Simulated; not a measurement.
# Cl₃HHfSe: a spread of methods and bases

Aim: run Cl₃HHfSe under a spread of inputs, and see what each costs and gives.

The runs use an electronic-structure code, Gaussian basis; the settings change from run to run.

## 1. The relaxed structure

An earlier PBE0-D4 in a triple-zeta def2 set relaxation fixed the geometry. Hf takes a core potential in def2 sets; no spin-orbit term is included.

SMILES `[Cl][Hf]([Cl])([Cl])[SeH]`, 6 atoms, charge 0, spin multiplicity 1.

Atoms are counted from 1 here; the program's logs count them from 0.

Bond lengths: Cl1–Hf2 2.323 Å, Hf2–Cl3 2.323 Å, Hf2–Cl4 2.316 Å, Hf2–Se5 2.550 Å, Se5–H6 1.475 Å. Angles: Cl1–Hf2–Cl3 108.6°, Cl1–Hf2–Cl4 111.8°, Cl1–Hf2–Se5 109.5°, Cl3–Hf2–Cl4 111.8°, Cl3–Hf2–Se5 109.5°, Cl4–Hf2–Se5 105.6°, Hf2–Se5–H6 87.5°.

As a file:

```
atom     x (Å)     y (Å)     z (Å)
 Cl1  -2.26563  -0.51950  -0.68722
 Hf2   0.03103  -0.39273  -0.36421
 Cl3   0.94004   0.96099  -2.01823
 Cl4   1.01239  -2.49013  -0.33495
 Se5   0.51215   0.62333   1.92508
  H6  -0.22998   1.81804   1.47953
```

## 2. r2SCANh/def2-TZVPP

This run has atoms shaken by 0.15 Å, D3(BJ) with three-body dispersion.

in.yaml

```yaml
crystal:
  periodic: [false, false, false]
  atoms:
    - {symbol: Cl, position_ang: [-2.072404, -0.473037, -0.853519]}
    - {symbol: Hf, position_ang: [-0.030686, -0.177100, -0.297346]}
    - {symbol: Cl, position_ang: [0.857261, 1.075915, -2.163759]}
    - {symbol: Cl, position_ang: [0.731940, -2.613249, -0.179654]}
    - {symbol: Se, position_ang: [0.351046, 0.846706, 1.812894]}
    - {symbol: H, position_ang: [-0.243289, 1.881661, 1.451338]}
basis:
  gaussian: {orbitals: def2-TZVPP}
hamiltonian: {xc: {name: r2SCANh}, dispersion: d3bjatm}
```

On the command line:

```bash
> dft run in.yaml --threads 4 --pin off --events-out ev --progress --plain --max-ram 10444MiB
```

Output:

```text
Functional definition: r2SCANh
  name "r2SCANh"
  cite "Bursch, Neugebauer, Ehlert & Grimme, J. Chem. Phys. 156, 134105 (2022) doi:10.1063/5.0086040"
  cite "Furness, Kaplan, Ning, Perdew & Sun, J. Phys. Chem. Lett. 11, 8208 (2020) doi:10.1021/acs.jpclett.0c02405"
  cite "Furness, Kaplan, Ning, Perdew & Sun, J. Phys. Chem. Lett. 11, 9248 (2020) doi:10.1021/acs.jpclett.0c03077"
  parent r2scan
  parameter a = 0.1
  parameter k0 = 0.174
  parameter k1 = 0.065
  parameter a1 = 4.9479
  exchange = (1 - a)*r2scan_x(k0 = k0, k1 = k1, a1 = a1) + a*exact_x
  correlation = r2scan_c
1689 factors; their error is unknown
mean field evaluation 1: about -104243.7730 eV, gradient 2.6e1 eV
mean field evaluation 2: about -104241.6662 eV, gradient 4.0e1 eV
mean field evaluation 4: about -104245.3679 eV, gradient 2.8e0 eV
mean field evaluation 8: about -104245.3828 eV, gradient 4.4e-2 eV
mean field evaluation 16: about -104245.5580 eV, gradient 7.6e-5 eV
mean field -104245.55802412 eV, -3830.9535972095 hartree, gradient 7.6e-5 eV, S^2 0.000000; 0 other end points of the search recorded, 0 dependent functions left out
reference -104245.55803467 eV, -3830.9535975970 hartree; 49, 49 occupied and 195, 195 virtual orbitals, 1689 factors
Total energy: -104245.64052112 eV, -3830.9566289181 hartree
```

Run time: 8 s. Hardware: 4 threads of Arm Neoverse V2, shared host; peak memory 0.83 GiB.

## 3. r2SCAN/def2-mTZVP

This run has D4 dispersion.

in.yaml

```yaml
crystal:
  periodic: [false, false, false]
  atoms:
    - {symbol: Cl, position_ang: [-2.265633, -0.519496, -0.687224]}
    - {symbol: Hf, position_ang: [0.031033, -0.392730, -0.364205]}
    - {symbol: Cl, position_ang: [0.940043, 0.960989, -2.018234]}
    - {symbol: Cl, position_ang: [1.012393, -2.490128, -0.334952]}
    - {symbol: Se, position_ang: [0.512148, 0.623334, 1.925078]}
    - {symbol: H, position_ang: [-0.229983, 1.818042, 1.479526]}
basis:
  gaussian: {orbitals: def2-mTZVP}
hamiltonian: {xc: {name: r2SCAN}, dispersion: d4}
```

Same command.

Output:

```text
Functional definition: r2SCAN
  name "r2SCAN"
  cite "Furness, Kaplan, Ning, Perdew & Sun, J. Phys. Chem. Lett. 11, 8208 (2020) doi:10.1021/acs.jpclett.0c02405"
  cite "Furness, Kaplan, Ning, Perdew & Sun, J. Phys. Chem. Lett. 11, 9248 (2020) doi:10.1021/acs.jpclett.0c03077"
  parent r2scan
  parameter k0 = 0.174
  parameter k1 = 0.065
  parameter a1 = 4.9479
  exchange = r2scan_x(k0 = k0, k1 = k1, a1 = a1)
  correlation = r2scan_c
1429 factors; their error is unknown
mean field evaluation 1: about -104245.5414 eV, gradient 2.3e1 eV
mean field evaluation 2: about -104241.9646 eV, gradient 4.5e1 eV
mean field evaluation 4: about -104246.8697 eV, gradient 2.7e0 eV
mean field evaluation 8: about -104246.8950 eV, gradient 4.4e-2 eV
mean field evaluation 16: about -104246.8450 eV, gradient 3.8e-5 eV
mean field -104246.84496834 eV, -3831.0008915370 hartree, gradient 3.8e-5 eV, S^2 0.000000; 0 other end points of the search recorded, 0 dependent functions left out
reference -104246.84498055 eV, -3831.0008919858 hartree; 49, 49 occupied and 92, 92 virtual orbitals, 1429 factors
Total energy: -104246.90164223 eV, -3831.0029742642 hartree
```

Run time: 4.2 s. Hardware: 4 threads of Arm Neoverse V2, shared host.

## 4. SVWN5/def2-mTZVPP

Options: charge -1, multiplicity 2, atoms shaken by 0.03 Å, the search for lower states set to full.

in.yaml

```yaml
crystal:
  periodic: [false, false, false]
  atoms:
    - {symbol: Cl, position_ang: [-2.284151, -0.519291, -0.705223]}
    - {symbol: Hf, position_ang: [0.016049, -0.373173, -0.320044]}
    - {symbol: Cl, position_ang: [0.923861, 0.968037, -2.014385]}
    - {symbol: Cl, position_ang: [0.976048, -2.509334, -0.321628]}
    - {symbol: Se, position_ang: [0.548456, 0.601754, 1.968938]}
    - {symbol: H, position_ang: [-0.248815, 1.819689, 1.464134]}
basis:
  gaussian: {orbitals: def2-mTZVPP}
total_charge: -1
magnetization: {spin_polarized: true, initial_magnetization: 1}
hamiltonian: {xc: {name: SVWN5}}
scf: {lower_state_search: full}
```

Same command.

Output, cut to the lines that bear on the results:

```text
Functional definition: SVWN5
  name "SVWN5"
  cite "Dirac, Proc. Camb. Phil. Soc. 26, 376 (1930) doi:10.1017/S0305004100016108"
  cite "Slater, Phys. Rev. 81, 385 (1951) doi:10.1103/PhysRev.81.385"
  cite "Vosko, Wilk & Nusair, Can. J. Phys. 58, 1200 (1980) doi:10.1139/p80-159"
[...]
1542 factors; their error is unknown
[...]
mean field -104033.16665293 eV, -3823.1483582820 hartree, gradient 1.0e-5 eV, S^2 0.751920; 17 other end points of the search recorded, 0 dependent functions left out
reference -104033.16669103 eV, -3823.1483596822 hartree; 50, 49 occupied and 108, 109 virtual orbitals, 1542 factors
Total energy: -104033.16669103 eV, -3823.1483596822 hartree
```

Run time: 11 s. Hardware: 4 threads of Arm Neoverse V2, shared host.

⟨S²⟩ 0.752.

## 5. PBEsol/x2c-TZVPPall

Set apart from the defaults: finite nuclei, D4 dispersion.

in.yaml

```yaml
crystal:
  periodic: [false, false, false]
  atoms:
    - {symbol: Cl, position_ang: [-2.265633, -0.519496, -0.687224]}
    - {symbol: Hf, position_ang: [0.031033, -0.392730, -0.364205]}
    - {symbol: Cl, position_ang: [0.940043, 0.960989, -2.018234]}
    - {symbol: Cl, position_ang: [1.012393, -2.490128, -0.334952]}
    - {symbol: Se, position_ang: [0.512148, 0.623334, 1.925078]}
    - {symbol: H, position_ang: [-0.229983, 1.818042, 1.479526]}
basis:
  gaussian: {orbitals: x2c-TZVPPall, nuclear_model: gaussian}
hamiltonian: {xc: {name: PBEsol}, dispersion: d4}
output: {forces: true}
```

The command is unchanged.

Output, cut to the lines that bear on the results:

```text
Functional definition: PBEsol
  name "PBEsol"
  cite "Perdew et al., Phys. Rev. Lett. 100, 136406 (2008) doi:10.1103/PhysRevLett.100.136406"
  cite "Perdew, Burke & Ernzerhof, Phys. Rev. Lett. 77, 3865 (1996) doi:10.1103/PhysRevLett.77.3865"
  parent pbesol
[...]
2124 factors; their error is unknown
[...]
mean field -513884.46111804 eV, -18884.9056226899 hartree, gradient 7.3e-5 eV, S^2 0.000000; 0 other end points of the search recorded, 0 dependent functions left out
[...]
reference -513884.46118411 eV, -18884.9056251177 hartree; 79, 79 occupied and 206, 206 virtual orbitals, 2124 factors
Total energy: -513884.55215005 eV, -18884.9089680542 hartree
Relativity: scalar
Atom 0 at    -2.265633    -0.519496    -0.687224 Å, force     0.411665     0.023495     0.060024 eV/Å
Atom 1 at     0.031033    -0.392730    -0.364205 Å, force    -0.012196     0.018041    -0.005727 eV/Å
Atom 2 at     0.940043     0.960989    -2.018234 Å, force    -0.161632    -0.240724     0.297245 eV/Å
Atom 3 at     1.012393    -2.490128    -0.334952 Å, force    -0.177175     0.389439     0.006438 eV/Å
Atom 4 at     0.512148     0.623334     1.925078 Å, force     0.039951    -0.323771    -0.265400 eV/Å
Atom 5 at    -0.229983     1.818042     1.479526 Å, force    -0.100613     0.133520    -0.092580 eV/Å
Dipole moment:    -0.011786     0.090288     0.073147 e Å
```

Run time: 6.5 s. Hardware: 4 threads of Arm Neoverse V2, shared host; peak memory 0.72 GiB.

Largest force 0.428 eV/Å, dipole 0.56 D.

## 6. r2SCAN0/def2-TZVP

Options: D3(BJ) dispersion.

in.yaml, as its differences from that of step 5:

```diff
@@ -10,4 +10,4 @@
 basis:
-  gaussian: {orbitals: x2c-TZVPPall, nuclear_model: gaussian}
-hamiltonian: {xc: {name: PBEsol}, dispersion: d4}
+  gaussian: {orbitals: def2-TZVP}
+hamiltonian: {xc: {name: r2SCAN0}, dispersion: d3bj}
 output: {forces: true}
```

Launched as before.

Output, cut to the lines that bear on the results:

```text
Warning: the engine holds no damping parameters fitted to this dispersion correction and functional, so the run takes those fitted to r2scan0 beside the three-body term, which d3bj leaves out (hamiltonian.dispersion, under Limitations)
Functional definition: r2SCAN0
  name "r2SCAN0"
  cite "Bursch, Neugebauer, Ehlert & Grimme, J. Chem. Phys. 156, 134105 (2022) doi:10.1063/5.0086040"
  cite "Furness, Kaplan, Ning, Perdew & Sun, J. Phys. Chem. Lett. 11, 8208 (2020) doi:10.1021/acs.jpclett.0c02405"
  cite "Furness, Kaplan, Ning, Perdew & Sun, J. Phys. Chem. Lett. 11, 9248 (2020) doi:10.1021/acs.jpclett.0c03077"
  parent r2scan
[...]
1653 factors; their error is unknown
[...]
mean field -104246.30846174 eV, -3830.9811752833 hartree, gradient 3.9e-5 eV, S^2 0.000000; 0 other end points of the search recorded, 0 dependent functions left out
[...]
reference -104246.30847123 eV, -3830.9811756319 hartree; 49, 49 occupied and 156, 156 virtual orbitals, 1653 factors
Total energy: -104246.40239280 eV, -3830.9846271859 hartree
Atom 0 at    -2.265633    -0.519496    -0.687224 Å, force     0.013491    -0.000772    -0.002991 eV/Å
Atom 1 at     0.031033    -0.392730    -0.364205 Å, force     0.006926     0.012432     0.033267 eV/Å
Atom 2 at     0.940043     0.960989    -2.018234 Å, force    -0.006820    -0.009726     0.004562 eV/Å
Atom 3 at     1.012393    -2.490128    -0.334952 Å, force    -0.007582     0.013477    -0.003562 eV/Å
Atom 4 at     0.512148     0.623334     1.925078 Å, force    -0.088411     0.117374    -0.080126 eV/Å
Atom 5 at    -0.229983     1.818042     1.479526 Å, force     0.082396    -0.132785     0.048852 eV/Å
Dipole moment:    -0.024378     0.095820     0.049012 e Å
```

Run time: 9 s. Hardware: 4 threads of Arm Neoverse V2, shared host; peak memory 0.82 GiB.

Largest force 0.167 eV/Å, dipole 0.53 D.

## 7. LC-wPBE/def2-SVP

This run has charge +1, multiplicity 2.

in.yaml, as its differences from that of step 6:

```diff
@@ -10,4 +10,5 @@
 basis:
-  gaussian: {orbitals: def2-TZVP}
-hamiltonian: {xc: {name: r2SCAN0}, dispersion: d3bj}
-output: {forces: true}
+  gaussian: {orbitals: def2-SVP}
+total_charge: 1
+magnetization: {spin_polarized: true, initial_magnetization: 1}
+hamiltonian: {xc: {name: LC-wPBE}}
```

Launched as before.

Output, cut to the lines that bear on the results:

```text
Functional definition: LC-wPBE
  name "LC-wPBE"
  cite "Vydrov & Scuseria, J. Chem. Phys. 125, 234109 (2006) doi:10.1063/1.2409292"
  cite "Heyd & Scuseria, J. Chem. Phys. 120, 7274 (2004) doi:10.1063/1.1668634"
  cite "Ernzerhof & Perdew, J. Chem. Phys. 109, 3313 (1998) doi:10.1063/1.476928"
  cite "Perdew, Burke & Ernzerhof, Phys. Rev. Lett. 77, 3865 (1996) doi:10.1103/PhysRevLett.77.3865"
  parent pbe
[...]
1303 factors; their error is unknown
388 factors; integrals over basis functions are off by at most 2.2e-5 eV
[...]
mean field -104199.65290254 eV, -3829.2666151069 hartree, gradient 3.9e-5 eV, S^2 0.754224; 2 other end points of the search recorded, 0 dependent functions left out
reference -104199.65290255 eV, -3829.2666151073 hartree; 49, 48 occupied and 74, 75 virtual orbitals, 1303 factors
Total energy: -104199.65290255 eV, -3829.2666151073 hartree
```

It took 4.4 s on 4 threads of Arm Neoverse V2, shared host.

⟨S²⟩ 0.754.

## 8. revPBE/def2-TZVP

Set apart from the defaults: charge +1, multiplicity 2, a grid of angular degree 47, D4 dispersion.

in.yaml, as its differences from that of step 7:

```diff
@@ -10,5 +10,5 @@
 basis:
-  gaussian: {orbitals: def2-SVP}
+  gaussian: {orbitals: def2-TZVP, final_grid: {core_spheres: 20, valence_spheres: 16, degree: 47}}
 total_charge: 1
 magnetization: {spin_polarized: true, initial_magnetization: 1}
-hamiltonian: {xc: {name: LC-wPBE}}
+hamiltonian: {xc: {name: revPBE}, dispersion: d4}
```

Same command.

Output:

```text
Functional definition: revPBE
  name "revPBE"
  cite "Zhang & Yang, Phys. Rev. Lett. 80, 890 (1998) doi:10.1103/PhysRevLett.80.890"
  cite "Perdew, Burke & Ernzerhof, Phys. Rev. Lett. 77, 3865 (1996) doi:10.1103/PhysRevLett.77.3865"
  parameter kappa = 1.245
  parameter beta = 0.06672455060314922
  exchange = pbe_x(kappa = kappa, mu = beta*pi^2/3)
  correlation = pbe_c(beta = beta)
1544 factors; their error is unknown
mean field evaluation 1: about -104224.8025 eV, gradient 3.0e1 eV
mean field evaluation 2: about -104210.3699 eV, gradient 5.7e1 eV
mean field evaluation 4: about -104229.1965 eV, gradient 7.5e0 eV
mean field evaluation 8: about -104229.5258 eV, gradient 9.8e-2 eV
mean field evaluation 16: about -104229.4919 eV, gradient 6.4e-4 eV
mean field evaluation 32: about -104226.2460 eV, gradient 1.3e1 eV
mean field -104229.49186873 eV, -3830.3631768889 hartree, gradient 1.6e-5 eV, S^2 0.753921; 6 other end points of the search recorded, 0 dependent functions left out
reference -104229.49192241 eV, -3830.3631788614 hartree; 49, 48 occupied and 156, 157 virtual orbitals, 1544 factors
Total energy: -104229.91305712 eV, -3830.3786552767 hartree
```

Run time: 14 s. Hardware: 4 threads of Arm Neoverse V2, shared host; peak memory 0.55 GiB.

⟨S²⟩ 0.754.

## 9. wB97X-V/def2-TZVP

Options: charge -1, multiplicity 2, finite nuclei, the search for lower states set to full.

in.yaml, as its differences from that of step 8:

```diff
@@ -10,5 +10,6 @@
 basis:
-  gaussian: {orbitals: def2-TZVP, final_grid: {core_spheres: 20, valence_spheres: 16, degree: 47}}
-total_charge: 1
+  gaussian: {orbitals: def2-TZVP, nuclear_model: gaussian}
+total_charge: -1
 magnetization: {spin_polarized: true, initial_magnetization: 1}
-hamiltonian: {xc: {name: revPBE}, dispersion: d4}
+hamiltonian: {xc: {name: wB97X-V}}
+scf: {lower_state_search: full}
```

Launched as before.

Output, cut to the lines that bear on the results:

```text
Functional definition: wB97X-V
  name "wB97X-V"
  cite "Mardirossian & Head-Gordon, Phys. Chem. Chem. Phys. 16, 9904 (2014) doi:10.1039/C3CP54374A"
  cite "Becke, J. Chem. Phys. 107, 8554 (1997) doi:10.1063/1.475007"
  cite "Vydrov & Van Voorhis, J. Chem. Phys. 133, 244103 (2010) doi:10.1063/1.3521275"
[...]
      + integral(e_c_pw_opposite_spin*poly(b97_u_opposite, cos0, cos1)) + vv10(b, c)
1600 factors; their error is unknown
282 factors; integrals over basis functions are off by at most 1.8e-5 eV
[...]
mean field -104238.03163051 eV, -3830.6770073457 hartree, gradient 1.4e-5 eV, S^2 0.752321; 13 other end points of the search recorded, 0 dependent functions left out
reference -104238.03162855 eV, -3830.6770072738 hartree; 50, 49 occupied and 155, 156 virtual orbitals, 1600 factors
Total energy: -104238.03162855 eV, -3830.6770072738 hartree
```

It took 2.8 min on 4 threads of Arm Neoverse V2, shared host; peak memory 2 GiB.

⟨S²⟩ 0.752.

## 10. r2SCAN50/def2-SVPD

This run has multiplicity 3, finite nuclei, high accuracy.

in.yaml, as its differences from that of step 9:

```diff
@@ -10,6 +10,5 @@
 basis:
-  gaussian: {orbitals: def2-TZVP, nuclear_model: gaussian}
-total_charge: -1
-magnetization: {spin_polarized: true, initial_magnetization: 1}
-hamiltonian: {xc: {name: wB97X-V}}
-scf: {lower_state_search: full}
+  gaussian: {orbitals: def2-SVPD, nuclear_model: gaussian}
+magnetization: {spin_polarized: true, initial_magnetization: 2}
+hamiltonian: {xc: {name: r2SCAN50}}
+accuracy: high
```

Same command.

Output, cut to the lines that bear on the results:

```text
Functional definition: r2SCAN50
  name "r2SCAN50"
  cite "Bursch, Neugebauer, Ehlert & Grimme, J. Chem. Phys. 156, 134105 (2022) doi:10.1063/5.0086040"
  cite "Furness, Kaplan, Ning, Perdew & Sun, J. Phys. Chem. Lett. 11, 8208 (2020) doi:10.1021/acs.jpclett.0c02405"
  cite "Furness, Kaplan, Ning, Perdew & Sun, J. Phys. Chem. Lett. 11, 9248 (2020) doi:10.1021/acs.jpclett.0c03077"
  parent r2scan
[...]
3111 factors; integrals over basis functions are off by at most 4.8e-9 eV
[...]
mean field -104220.09468730 eV, -3830.0178368410 hartree, gradient 5.0e-8 eV, S^2 2.009122; 6 other end points of the search recorded, 0 dependent functions left out
reference -104220.09469870 eV, -3830.0178372596 hartree; 50, 48 occupied and 115, 117 virtual orbitals, 3111 factors
Total energy: -104220.09469870 eV, -3830.0178372596 hartree
```

It took 2 min on 4 threads of Arm Neoverse V2, shared host; peak memory 1.9 GiB.

⟨S²⟩ 2.009.

## 11. All runs side by side

```
              level  charge  multiplicity  geometry  functions  energy (eV)     time
 r2SCANh/def2-TZVPP       0             1    shaken        244  -104245.641      8 s
  r2SCAN/def2-mTZVP       0             1   relaxed        141  -104246.902    4.2 s
  SVWN5/def2-mTZVPP      -1             2    shaken        158  -104033.167     11 s
PBEsol/x2c-TZVPPall       0             1   relaxed        285  -513884.552    6.5 s
  r2SCAN0/def2-TZVP       0             1   relaxed        205  -104246.402      9 s
   LC-wPBE/def2-SVP       1             2   relaxed        123  -104199.653    4.4 s
   revPBE/def2-TZVP       1             2   relaxed        205  -104229.913     14 s
  wB97X-V/def2-TZVP      -1             2   relaxed        205  -104238.032  2.8 min
 r2SCAN50/def2-SVPD       0             3   relaxed        165  -104220.095    2 min
```

## 12. Outcome

| quantity | value |
| --- | --- |
| runs | 9 |
| quickest | r2SCAN/def2-mTZVP, 4.2 s |
| slowest | wB97X-V/def2-TZVP, 2.8 min |
| spread of total energies, same state and geometry | 409638.1 eV |
| dipole, same state and geometry | 0.53 to 0.56 D |

**Reading.** wB97X-V/def2-TZVP took 39 times as long as r2SCAN/def2-mTZVP. The jobs differ in tasks and options as well as level. The totals spread over 409638 eV; they can't be compared across methods or bases. Some of these runs are scalar-relativistic and others not, which shifts the totals of all-electron atoms past neon by eV; core potentials, where a basis has them, take the core out of the total altogether. At the PBE0-D4/def2-TZVP geometry and in the same state, runs without warnings or point charges leave forces up to 0.43 eV/Å (PBEsol/x2c-TZVPPall).
